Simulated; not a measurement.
# LaSb: how the settings move a single-point run

Question: which choices in the input matter for LaSb?

Method: reference: DFT, LDA, PAW with the program's default frozen-core files, scalar-relativistic.

1 further run of the same task is left out (it didn't finish).

## 1. The system as given

It takes space group Fm-3m (No. 225, cubic). The conventional cell has a = 4.973 Å, b = 4.973 Å, c = 4.973 Å, α = 90.00°, β = 90.00°, γ = 90.00°. La (site symmetry m-3m) has 6 Sb at 2.49 Å as nearest neighbours. Sb (site symmetry m-3m) has 6 La at 2.49 Å as nearest neighbours.

As a file:

```cif
data_structure
_symmetry_space_group_name_H-M 'Fm-3m'
_symmetry_Int_Tables_number 225
_cell_length_a 4.9733
_cell_length_b 4.9733
_cell_length_c 4.9733
_cell_angle_alpha 90.000
_cell_angle_beta 90.000
_cell_angle_gamma 90.000
_cell_volume 123.01
loop_
_atom_site_label
_atom_site_type_symbol
_atom_site_symmetry_multiplicity
_atom_site_Wyckoff_symbol
_atom_site_fract_x
_atom_site_fract_y
_atom_site_fract_z
_atom_site_occupancy
La1 La 4 a 0.00000 0.00000 0.00000 1
Sb1 Sb 4 b 0.50000 0.00000 0.00000 1
```

## 2. Baseline

input.yaml

```yaml
crystal:
  lattice:
    - [0.0, 2.4866741081, 2.4866741081]
    - [2.4866741081, 0.0, 2.4866741081]
    - [2.4866741081, 2.4866741081, 0.0]
  atoms:
    - { symbol: La, position: [0.0, 0.0, 0.0] }
    - { symbol: Sb, position: [0.5, 0.5, 0.5] }
kpoints:
  mp_grid: { grid: [10, 10, 10] }
  band_path:
    path:
      - [0.0, 0.0, 0.0]
      - [0.5, 0.0, 0.5]
      - [0.625, 0.25, 0.625]
      - [0.375, 0.375, 0.75]
      - [0.0, 0.0, 0.0]
      - [0.5, 0.5, 0.5]
      - [0.5, 0.25, 0.75]
      - [0.5, 0.0, 0.5]
    npoints: 6
scf:
  occupations: { method: fermi_dirac, width: 0.05 }
hamiltonian:
  xc: lda
  pseudopotentials: { kind: paw }
output:
  forces: true
  stress: true
  eigenvalues: true
  efg: { contact_densities: true }
  populations: true
  write_density: true
  write_potential: true
  elf: true
  volumetric_format: npy
```

The run is started by

```bash
dft run input.yaml --threads 1 --pin off --max-ram 2048MiB --backend cpu --events-out ev --progress --plain --runs-dir out
```

## 3. Variant: scf.algorithm density_mixing, hubbard.sites [{species: La, l: f, u_eff: 2.0}], hubbard.double_counting fll

input.yaml: that of step 2 with these lines changed.

```diff
@@ -23,2 +23,3 @@
   occupations: { method: fermi_dirac, width: 0.05 }
+  algorithm: density_mixing
 hamiltonian:
@@ -26,2 +27,3 @@
   pseudopotentials: { kind: paw }
+  hubbard: { sites: [{ species: La, l: f, u_eff: 2.0 }], double_counting: fll }
 output:
@@ -32,5 +34 @@
   populations: true
-  write_density: true
-  write_potential: true
-  elf: true
-  volumetric_format: npy
```

Before running it: what results should come out? Wanted: for each run, ending; energy change; pressure; gap; force.

The runs gave:

```csv
run,ending,energy change,pressure (GPa),gap (eV),force (eV/Å),cycles,time
reference,converged,0,200.0,0.00,0.00,7,4.5 s
"1: scf.algorithm density_mixing, hubbard.sites [{species: La, l: f, u_eff: 2.0}], hubbard.double_counting fll",converged,+169.2 meV/atom (U changed: no physical gain or loss),203.9,0.00,0.00,7,6.1 s
```

Times don't compare one to one where runs were asked for different outputs or read a saved state (see the inputs); cycles may leave out searches for a lower state.

Residual by cycle in the longest SCF loop of each run; runs are numbered as in the table. The quantity is the density residual dr2, in eV.

```csv
cycle,reference,run 1
1,0.0515,1.17
2,0.0212,0.325
3,3.6e-4,0.0148
4,1.6e-5,2.4e-4
5,8.3e-7,1.3e-5
6,1.1e-7,1.3e-7
7,4.3e-9,4.0e-9
```

Changing the solver and Hubbard U moves the energy by +169.2 meV/atom, and the pressure goes from 200.0 to 203.9 GPa. The U term adds an energy of its own, so the shift says nothing about which run is better. A changed U is a change of model: its shifts are not errors of convergence. The structure is not at rest: the sound run finds 200 GPa, so these are no properties of the relaxed crystal. 

**Sources of the measured values.**

Shubnikov–de Haas oscillations in single crystals grown from tin flux give the extremal areas of the Fermi surface. For the field along [001], the two lowest frequencies are 210.4 and 430.8 T at 1.8 K [1]. A second study, at 2.5 K, finds 212 T for the electron pocket at X and 430 T for the smaller hole pocket at Γ, the latter from a fit to the angle dependence [2]. The two sets agree to within 1%. A similar fit gives the larger hole pocket a minimum of 890 T, for the field along [011] [2]. Spin–orbit coupling splits the Sb 5p states at Γ by several tenths of an eV, so a calculation must include it before its hole pockets are compared with these frequencies.

Soft-x-ray photoemission at 40 K, on a Bridgman crystal cleaved along (100), places the bottom of the La 5d conduction band at X 0.25–0.3 eV below the Fermi level, and the nearly flat top Sb 5p band there at about 0.5 eV [3]. The source concludes that these bands do not cross. In normal-emission spectra presumed to be of LaSb, a valence band disperses from about 0.5 eV near Γ to about 2.5 eV midway between Γ and X, and returns towards 2 eV near X [3]. Raman spectra at 5 K show a broad peak near 18 meV, assigned to phonons because CeSb shows it too [4]. Since first-order Raman scattering is forbidden in ideal rock salt, this peak is better compared with a phonon density of states than with a zone-centre mode.

Sources

[1] "Presence of Exotic Electronic Surface States in LaBi and LaSb" (2016, arXiv:1607.04178)
[2] "Separation of Electron and Hole Dynamics in the Semimetal LaSb" (2017, arXiv:1708.05416)
[3] "Three-dimensional band structure of LaSb and CeSb:Absence of band inversion" (2017, arXiv:1707.05100)
[4] "Multipole polaron in the devil's staircase of CeSb" (2021, arXiv:2105.11772)

Of two timed runs behind this (inputs of 2 atoms), the shorter needed 4.5 s of wall time and the longer 6.1 s, on one thread of Arm Neoverse V2. The hosts were shared, so the times are rough. The program was a development build.
